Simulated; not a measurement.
# KLiNb4O12: energies, forces and stress near the listed structure

Method: DFT PBE, scalar-relativistic, plane waves, PAW.

### 1 The starting structure

It takes space group P4/mmm (No. 123, tetragonal). The conventional cell has a = 5.663 Å, b = 5.663 Å, c = 8.013 Å, α = 90.00°, β = 90.00°, γ = 90.00°. Around K (site symmetry 4/mmm) lie 12 O at 2.83 to 2.87 Å. Li (site symmetry 4/mmm) has 12 O at 2.79 to 2.83 Å as nearest neighbours. Nb (site symmetry 2mm) is surrounded by 6 O at 1.99 to 2.02 Å. O (site symmetry m) has 2 Nb at 2.00 Å and 1 Li at 2.79 Å and 1 K at 2.87 Å as nearest neighbours. O (site symmetry mmm) has 2 Nb at 1.99 Å and 2 Li at 2.83 Å as nearest neighbours. Around O (site symmetry mmm) lie 2 Nb at 2.02 Å and 2 K at 2.83 Å.

Structure file:

```cif
data_structure
_symmetry_space_group_name_H-M 'P4/mmm'
_symmetry_Int_Tables_number 123
_cell_length_a 5.6633
_cell_length_b 5.6633
_cell_length_c 8.0126
_cell_angle_alpha 90.000
_cell_angle_beta 90.000
_cell_angle_gamma 90.000
_cell_volume 256.99
loop_
_atom_site_label
_atom_site_type_symbol
_atom_site_symmetry_multiplicity
_atom_site_Wyckoff_symbol
_atom_site_fract_x
_atom_site_fract_y
_atom_site_fract_z
_atom_site_occupancy
K1 K 1 a 0.00000 0.00000 0.00000 1
Li1 Li 1 d 0.50000 0.50000 0.50000 1
Nb1 Nb 4 i 0.00000 0.50000 0.74778 1
O1 O 8 r 0.25309 0.25309 0.25414 1
O2 O 2 e 0.00000 0.50000 0.50000 1
O3 O 2 f 0.00000 0.50000 0.00000 1
```

The structure comes from the Materials Project (structure only).

### 2 A distortion that keeps the symmetry

The change: strain xx, yy, zz, yz, xz, xy = +1.8, +1.8, +7.8, +0.0, +0.0, +0.0 %; atoms moved by 0.25 Å root mean square, at most 0.37 Å.

Input file input.yaml:

```yaml
crystal:
  lattice:
    - [5.7678670934, 0.0, 0.0]
    - [0.0, 5.7678670934, 0.0]
    - [0.0, 0.0, 8.6413558615]
  atoms:
    - { symbol: K, position: [0.0, 0.0, 0.0] }
    - { symbol: Li, position: [0.5, 0.5, 0.5] }
    - { symbol: Nb, position: [0.0, 0.5, 0.742947421] }
    - { symbol: Nb, position: [0.0, 0.5, 0.257052579] }
    - { symbol: Nb, position: [0.5, 0.0, 0.257052579] }
    - { symbol: Nb, position: [0.5, 0.0, 0.742947421] }
    - { symbol: O, position: [0.2515958246, 0.2515958246, 0.2074885859] }
    - { symbol: O, position: [0.2515958246, 0.2515958246, 0.7925114141] }
    - { symbol: O, position: [0.7484041754, 0.7484041754, 0.7925114141] }
    - { symbol: O, position: [0.7484041754, 0.7484041754, 0.2074885859] }
    - { symbol: O, position: [0.7484041754, 0.2515958246, 0.7925114141] }
    - { symbol: O, position: [0.7484041754, 0.2515958246, 0.2074885859] }
    - { symbol: O, position: [0.2515958246, 0.7484041754, 0.7925114141] }
    - { symbol: O, position: [0.2515958246, 0.7484041754, 0.2074885859] }
    - { symbol: O, position: [0.0, 0.5, 0.5] }
    - { symbol: O, position: [0.0, 0.5, 0.0] }
    - { symbol: O, position: [0.5, 0.0, 0.5] }
    - { symbol: O, position: [0.5, 0.0, 0.0] }
basis:
  ecutwfc: 420
kpoints:
  mp_grid: { grid: [6, 6, 6] }
hamiltonian:
  xc: pbe
scf:
  occupations: { method: gaussian, width: 0.1 }
output:
  forces: true
  stress: true
  eigenvalues: true
```

Q: Estimate wall time and peak memory on 4 threads of an x86-64 CPU, shared host.

About 9.2 s, with a peak of 1.4 GiB.
